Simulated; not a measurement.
# Mn2Ge (F-43m): further runs

The runs below take Mn2Ge through phonons, elastic constants, with PBEsol.

Program: an electronic-structure code. These are calculated values, not measurements. Logs are shortened: lines on timing, memory, paths and dates and some standing lists are left out, and cuts for length are marked.

## 1. The structure

The structure is cubic, space group F-43m (No. 216). Conventional cell: a = 5.462 Å, b = 5.462 Å, c = 5.462 Å, α = 90.00°, β = 90.00°, γ = 90.00°. Around Ge (site symmetry -43m) lie 4 Mn at 2.37 Å. Around Mn (site symmetry -43m) lie 4 Mn at 2.37 Å. Mn (site symmetry -43m) has 4 Ge at 2.37 Å and 4 Mn at 2.37 Å as nearest neighbours.

The cell comes from a database or a generator and needn't be the stable form of this composition.

## 2. Phonons, PBEsol, collinear spin, ferromagnetic start

The input, input.yaml:

```yaml
crystal:
  lattice:
    - [0.0, 2.730959, 2.730959]
    - [2.730959, 0.0, 2.730959]
    - [2.730959, 2.730959, 0.0]
  atoms:
    - { symbol: Ge, position: [0.75, 0.75, 0.75] }
    - { symbol: Mn, position: [0.25, 0.25, 0.25], spin: 4.0 }
    - { symbol: Mn, position: [0.0, 0.0, 0.0], spin: 4.0 }
hamiltonian:
  xc: pbesol
  pseudopotentials: { kind: paw }
magnetization:
  spin_polarized: true
kpoints:
  mp_grid: { grid: [8, 8, 8] }
scf:
  occupations: { method: fermi_dirac, width: 0.05 }
phonons:
  method: dfpt
```

Potentials or basis: built-in PAW.

Started as:

```bash
$ dft run input.yaml --threads 2 --pin off --max-ram 5632MiB --backend cpu --events-out ev --progress --plain --runs-dir out
```

The log of the run:

```text
Warning: RAYON_NUM_THREADS=2 ignored (pool sized by the plan → 2); use --threads N
zone centre: on kpoints.mp_grid the ground state, and the responses unless they are solved on pairs of k-points, stand on 59 of the mesh's 512 k-points, reduced under 8 symmetry operations, with k and −k counted as one. Each operation leaves every solved displacement unchanged or reverses it
Engine: dft, x86_64-unknown-linux-gnu
Pseudopotentials: kind: paw
Pseudopotential: Ge, paw, valence charge 14, recommended cutoff 420 eV (normal), Ge.paw
Pseudopotential: Mn, paw, valence charge 15, recommended cutoff 420 eV (normal), Mn.paw
Functional definition: PBEsol
  exchange = pbesol_x
  correlation = pbesol_c
Crystal: 3 atoms, lattice volume = 40.736 Å³
Basis set: ecut = 420 eV, 821 PW (Γ), exchange–correlation on 54×54×54 points (8 copies of the dense FFT grid, shifted against one another)
Bands: 32, of which v1, the nominal top of the filled ones, is band 22 counted from 1 (21 counted from 0)
Symmetry: 24 space group operations
Space group: F-43m (ITA 216), of the structure as read, at distance tolerance 3.4e-5 Å
Magnetic group: BNS 216.74 (UNI 1576), of the structure as read, at distance tolerance 3.4e-5 Å
k-points: 29 of 512 (time reversal used)
Non-local potential: Ge, projectors of the file, l = 0: 2, l = 1: 2, l = 2: 3, l = 3: 1
Non-local potential: Mn, projectors of the file, l = 0: 3, l = 1: 2, l = 2: 3, l = 3: 1
PAW form: soft (Blöchl's): semilocal exchange-correlation on the pseudo side does not see the compensation charge
PAW frozen core: Ge, regenerated for the run's functional, and the local potential with it (the file was generated under x = pbe(κ = 0.804, μ = 0.2195149727645171), c = pbe(β = 0.06672455060314922))
PAW frozen core: Mn, regenerated for the run's functional, and the local potential with it (the file was generated under x = pbe(κ = 0.804, μ = 0.2195149727645171), c = pbe(β = 0.06672455060314922))
PAW one-centre angular grid: Ge, 590 points (default); XC on 64 Gauss nodes
PAW one-centre angular grid: Mn, 590 points (default); XC on 64 Gauss nodes
Initial density: superposition of atomic densities (chi_scale 0.1, normalization cell)
Starting moments: Σ|m| = 8 μB on 2 of 3 sites
Initial wavefunctions: pseudopotential atomic-orbital guess
Functional: x = pbesol(κ = 0.804, μ = 0.12345679012345678), c = pbesol(β = 0.046)
SCF 1 converged in 18 iterations: F = -11990.842810 eV  dr2 = 5.24e-9
Bands: 29, of which v1, the nominal top of the filled ones, is band 22 counted from 1 (21 counted from 0)
k-points: 59 of 512 (irreducible under 8 space group operations, time reversal used)
Initial density: read from a saved state, or passed on in memory by an earlier SCF of this step, an earlier step, the calling program or the single point that the run made first
Stability of the state it starts from, as read at its close in the collinear treatment: not read negative (Ritz values of 1 − χ₀K, real part plus size of imaginary part, from 0.57 to 0.59, by its mixing steps under the symmetry group of the SCF that read it); its run was given moments
Starting moments: Σ|m| = 3.14 μB on 3 of 3 sites; this step starts from the density that it was given
iter 1 solved again at ethr=3.80e-8 eV; its pass at ethr=3.10e-3 eV (dr2=1.67e-5 eV) is discarded
SCF iter   1: F=—  HF=-11990.842808 eV  |F-HF|=—  |Δ(HF+E_count)|=         —  Δρ=1.86e-6 (↑1.52e-6 ↓1.86e-6)  dr2=5.21e-9  dr2_m=1.75e-11  M=0.000 μB ∫|m|=3.495 μB  β_m=0.30  ethr=3.80e-8  ⟨swp⟩=3.1  Hψ=21762  notcnv=0
preconditioner: auto → Kerker (q_TF=auto, 2.764 Å⁻¹)  [metal: Δε(μ)=0.012 eV  Ē_g=13.825 eV  σ=0.050 eV  W_gap=0.06  n_scr=14 (ndim 8)  ℏωp=30.8 eV  f_vac=0.012  D(μ)=0.79/eV (n_scr^D=0)]
spin=Collinear: Kerker preconditioning applied to the charge; magnetization (m = ρ↑ − ρ↓) channel mixes plain (no charge-response kernel on spin).
SCF iter   2: F=—  HF=-11990.842810 eV  |F-HF|=—  |Δ(HF+E_count)|=   2.05e-6  Δρ=3.46e-6 (↑3.04e-6 ↓3.46e-6)  dr2=1.78e-8  dr2_m=3.82e-11  M=0.000 μB ∫|m|=3.495 μB  β_m=0.30  ethr=1.18e-11  ⟨swp⟩=2.6  Hψ=6341  notcnv=0
SCF iter   3: F=—  HF=-11990.842810 eV  |F-HF|=—  |Δ(HF+E_count)|=  8.04e-10  Δρ=2.82e-7 (↑2.82e-7 ↓1.80e-7)  dr2=5.01e-11  dr2_m=2.10e-12  M=0.000 μB ∫|m|=3.495 μB  β_m=0.63  ethr=1.18e-11  ⟨swp⟩=1.0  Hψ=3425  notcnv=0
SCF iter   4: F=—  HF=-11990.842810 eV  |F-HF|=—  |Δ(HF+E_count)|=  1.64e-11  Δρ=2.19e-7 (↑1.36e-7 ↓2.19e-7)  dr2=4.80e-11  dr2_m=2.15e-12  M=0.000 μB ∫|m|=3.495 μB  β_m=0.60  ethr=1.00e-12  ⟨swp⟩=6.0  Hψ=15142  notcnv=0
SCF iter   5: F=—  HF=-11990.842810 eV  |F-HF|=—  |Δ(HF+E_count)|=  3.64e-12  Δρ=1.67e-7 (↑8.65e-8 ↓1.67e-7)  dr2=1.23e-11  dr2_m=2.42e-12  M=0.000 μB ∫|m|=3.495 μB  β_m=0.55  ethr=1.00e-12  ⟨swp⟩=1.0  Hψ=3422  notcnv=0
SCF iter   6: F=-11990.842810 eV  HF=-11990.842810 eV  |F-HF|=1.82e-12  |Δ(HF+E_count)|=  3.64e-12  Δρ=7.42e-8 (↑7.42e-8 ↓4.68e-8)  dr2=3.13e-12  dr2_m=8.28e-13  M=0.000 μB ∫|m|=3.495 μB  ethr=1.00e-12  ⟨swp⟩=5.0  Hψ=12524  notcnv=0
SCF 2 converged in 6 iterations: F = -11990.842810 eV  dr2 = 3.13e-12
DFPT response loops at Γ: preconditioner auto → Kerker (q_TF=auto, 2.764 Å⁻¹) (partly filled bands, converged f_vac=0.012); β = 1.00, the filter's whole step (`scf.mixing.beta` (0.30) is not read by the response loops under this deck's `scf.mixing.preconditioner`; to damp them name `kerker` or `kerker_dos`, under which they read `scf.mixing.beta`, and type it under 1.00, their step now; both keys bind the ground state too); Broyden in place of MSR1
SCF converged after 6 iterations
Magnetization: 0.0001 μB (22.0001 up, 21.9999 down)
Absolute magnetization: 3.4961 μB (∫|ρ↑−ρ↓|, with the PAW one-centre terms)
Spin contamination: 1.0809 ħ² per cell (⟨S²⟩ above its minimum at these occupations)
Per-site moments (μB) at R_I (Å): [(0.027417342244370126, 0.9755954466611705), (-1.5985916698101967, 0.9755954466611705), (1.5139872627411801, 0.9755954466611705)]
Free energy (F): -11990.842810 eV
Harris-Foulkes:  -11990.842810 eV  (|F-HF|=1.82e-12)
Internal energy: -11990.836146 eV  (E = F + TS)
E sigma→0 (E₀):  -11990.839478 eV
Entropy (-TS):   -0.006665 eV (-2.222 meV/atom)
Fermi energy:    15.369071 eV
--- Per-component energies (eV) ---
  E_band       = -505.652053
  E_kinetic    = 730.901445
  E_local      = -5879.345425  (includes V_loc(G=0)·N_el)
  E_nonlocal   = 903.485634
  E_hartree    = 2503.254974
  E_xc         = -304.906834
  E_vxc        = -360.551403  (∫ρ·V_xc dr)
  E_paw        = -4518.258183  (= ΣΔE_a)
  E_vpaw       = -906.652617  (= ΣTr[D̂ρ^β])
  E_aug_tail   = 0.000355  (compensation charges beyond the density's cutoff)
  E_ewald      = -5427.225349
  E_core_change = 1.257237  (= ΣΔE_core)
  E_smearing   = -0.006665  (= −TS)
  E_closure    = 0.000000  (closes the sum)
  Σ components = -11990.842810   (vs F -11990.842810, Δ=0.00e0)
--- Band table (eV; the first three rows and the last of 118) ---
  k-point 0 ↑: bands = ["-64.1403", "-62.5894", "-33.0635", "-33.0635", "-33.0635", "-31.4914", "-31.4914", "-31.4914", "-8.5451", "-8.5451", "-8.5451", "-8.5315", "-8.5315", "4.1452", "12.2650", "12.2650", "12.2650", "12.8840", "12.8840", "14.7743", "14.7743", "14.7743", "16.6028", "16.6028", "20.1382", "20.1382", "20.1382", "20.6765", "24.2262"]
  k-point 1 ↑: bands = ["-64.1397", "-62.5900", "-33.0648", "-33.0648", "-33.0639", "-31.4923", "-31.4902", "-31.4902", "-8.5455", "-8.5447", "-8.5447", "-8.5306", "-8.5306", "4.3612", "12.0824", "12.1380", "12.1380", "13.0646", "13.0646", "14.4213", "14.7401", "14.7401", "16.5880", "16.5880", "18.9798", "20.1329", "20.1329", "21.6291", "23.7720"]
  k-point 2 ↑: bands = ["-64.1383", "-62.5914", "-33.0677", "-33.0677", "-33.0647", "-31.4943", "-31.4875", "-31.4875", "-8.5465", "-8.5436", "-8.5436", "-8.5285", "-8.5285", "4.9693", "11.4196", "11.9713", "11.9713", "13.3046", "13.3046", "13.7872", "14.7535", "14.7535", "16.5368", "16.5368", "17.8968", "20.0948", "20.0948", "21.1327", "23.4046"]
  k-point 58 ↓: bands = ["-64.3810", "-62.4874", "-33.2898", "-33.2886", "-33.2610", "-31.4339", "-31.4053", "-31.4029", "-8.5351", "-8.5341", "-8.5312", "-8.5242", "-8.5219", "6.8476", "11.0688", "11.4758", "12.0711", "13.3545", "13.5774", "13.8912", "13.9108", "14.7493", "15.6003", "15.7260", "16.3957", "16.5959", "17.1999", "23.4666", "23.7438"]
--- Phonons (Γ-DFPT): 3 representative perturbations + reference, on 59 of 512 k-points (Σ response iterations 9) ---
  k mesh reduced under 8 symmetry operations, with k and −k counted as one. Each operation leaves every solved displacement unchanged or reverses it
  ASR residual: 4.385e-4 → 0.000e0 eV/Å²; symmetrization residual: 1.367e-5 eV/Å²
  ASR residual per site (eV/Å²): 1.28e-5 4.38e-4 2.64e-4
  Γ frequencies (cm⁻¹): 0.00 0.00 0.00 193.42 193.42 193.42 307.08 307.08 307.08
  non-analytic LO–TO correction: not included (Born effective charges unavailable; polar crystals: no LO–TO splitting at Γ)
```

It took 22 s on 2 threads of Intel Xeon 6975P-C (Granite Rapids), shared host; peak memory 0.76 GiB.

Results:

```
Free energy                   : -11990.8428 eV
Band gap on the k mesh        : none (metal or under the smearing width)
Net moment                    : 0.00 μB per cell
Absolute moment               : 3.50 μB per cell
Site moments                  : Ge +0.03; Mn -1.60, +1.51 μB
Highest phonon frequency at Γ : 307 cm⁻¹
```

Phonon frequencies in cm⁻¹ (negative: imaginary):
```tsv
q point	frequencies
(0.000, 0.000, 0.000)	0 0 0 193 193 193 307 307 307
```

Caveat: the PAW data sets come from PBE, with cores solved anew for the run's functional, which leaves a small shift of forces and pressure.

## 3. Elastic constants, PBEsol, collinear spin, ferromagnetic start

Changes to input.yaml since step 2:

```diff
@@ -18,3 +18,7 @@
   occupations: { method: fermi_dirac, width: 0.05 }
-phonons:
-  method: dfpt
+output:
+  forces: true
+  stress: true
+elastic:
+  mode: clamped_ion
+  stencil: two_point
```

Potentials or basis: built-in PAW.

Started as:

```bash
$ dft run input.yaml --threads 2 --pin off --max-ram 5632MiB --backend cpu --events-out ev --progress --plain --runs-dir out
```

Run time: 29 s. Hardware: 2 threads of Intel Xeon 6975P-C (Granite Rapids), shared host; peak memory 0.6 GiB.

The run converged. Its results:

* Free energy: -11990.8428 eV
* Pressure: 0.0 GPa
* Band gap on the k mesh: none (metal or under the smearing width)
* Net moment: 0.00 μB per cell
* Absolute moment: 3.50 μB per cell
* Site moments: Ge +0.03; Mn -1.60, +1.51 μB
* Clamped-ion elastic constants C11, C12, C44: 182, 83, 114 GPa
* Voigt bulk modulus: 116 GPa

Levels at points of the mesh, in eV from the Fermi level:
Spin up:
| k point | band 19 | band 20 | band 21 | band 22 | band 23 | band 24 | band 25 | band 26 |
| --- | --- | --- | --- | --- | --- | --- | --- | --- |
| (0.00, 0.00, 0.00) | -2.49 | -0.59 | -0.59 | -0.59 | 1.23 | 1.23 | 4.77 | 4.77 |
| (0.00, 0.00, -0.50) | -2.04 | -1.86 | -0.25 | -0.25 | 1.00 | 1.00 | 1.23 | 4.58 |
| (0.00, -0.50, -0.50) | -2.28 | -1.35 | -0.99 | -0.99 | 0.14 | 1.00 | 1.24 | 1.24 |
Spin down:
```
             k point  band 18  band 19  band 20  band 21  band 22  band 23  band 24  band 25  band 26  band 27
  (0.00, 0.00, 0.00)    -2.54    -2.54    -1.49    -1.49    -1.49     1.28     1.28     5.12     5.32     5.32
 (0.00, 0.00, -0.50)    -2.06    -2.06    -1.83     0.09     0.09     0.71     0.71     0.95     4.17     4.17
(0.00, -0.50, -0.50)    -2.05    -2.05    -1.51    -1.18    -1.18    -0.16     0.32     1.05     1.05     1.73
```

Elastic tensor in Voigt notation (GPa, ions clamped, in the Cartesian axes of the cell as first typed):
```
182  83  83   0   0   0
 83 182  83   0   0   0
 83  83 182   0   0   0
  0   0   0 114   0   0
  0   0   0   0 114   0
  0   0   0   0   0 114
```

Caveat: elastic constants of metals need much finer meshes, so these are rough; the PAW data sets come from PBE, with cores solved anew for the run's functional, which leaves a small shift of forces and pressure.
